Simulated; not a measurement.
# Fe in [Ar] 3d6 4s2: an all-electron calculation

Wanted: eigenvalues, radial structure and energy terms of neutral iron.

Program: a radial shooting solver on a logarithmic mesh, Libxc functionals. Level of theory: scalar-relativistic Kohn-Sham, LDA (Slater exchange, Perdew-Zunger correlation), spin-unpolarised, spherical densities, finite nucleus. These are calculated values, not measurements, unless marked.

## 1. Starting point

```
element            : iron (Z = 26)
charge             : 0
electrons          : 26
configuration      : [Ar] 3d6 4s2
nuclear rms radius : 3.7377 fm
```

Outer shells as boxes (Hund's rule):

Fe
```
[Ar] core
3d [↑↓][↑ ][↑ ][↑ ][↑ ]
4s [↑↓]
```

## 2. Self-consistent calculation

The run's settings:

```text
Z 26
configuration [Ar] 3d6 4s2 4p0 5s0 4d0 4f0
relativity scalar-relativistic
functional lda,pz
spin unpolarised
nucleus finite rms 3.7377 fm
c 137.035999084
```

Q: Predict the outcome of this run.

**Answer**, as computed:

| quantity | value |
| --- | --- |
| total energy | -1270.18127 hartree |
| exchange-correlation share of it | 4.19 % |
| −T/E | 1.0115 |
| highest occupied level | 4s, -5.489 eV |
| most extended occupied level | 4s, <r> = 2.96 bohr |
| radius at density 0.001 e/bohr³ | 4.45 bohr |
| maxima of the radial density | 3 |
| ionisation energy, NIST | 7.902 (exp.) eV |

4 principal shells are occupied and 3 maxima appear in the radial density; where shells overlap, one shows as a shoulder or not at all. −T/E is 1.011: with relativity the kinetic term as defined here no longer equals −E. The top level binds by 5.489 eV, 69 % of the NIST ionisation energy of 7.902 eV; the potential of a semilocal functional falls off too fast, so its top eigenvalue is too shallow. Spin polarisation and multiplet splitting are left out.

**Sources of the measured values.**

From NIST: ionisation energy of Fe 7.90247 eV.

Run time: the run behind this needed 0.09 s of wall time on one thread (processor not recorded).
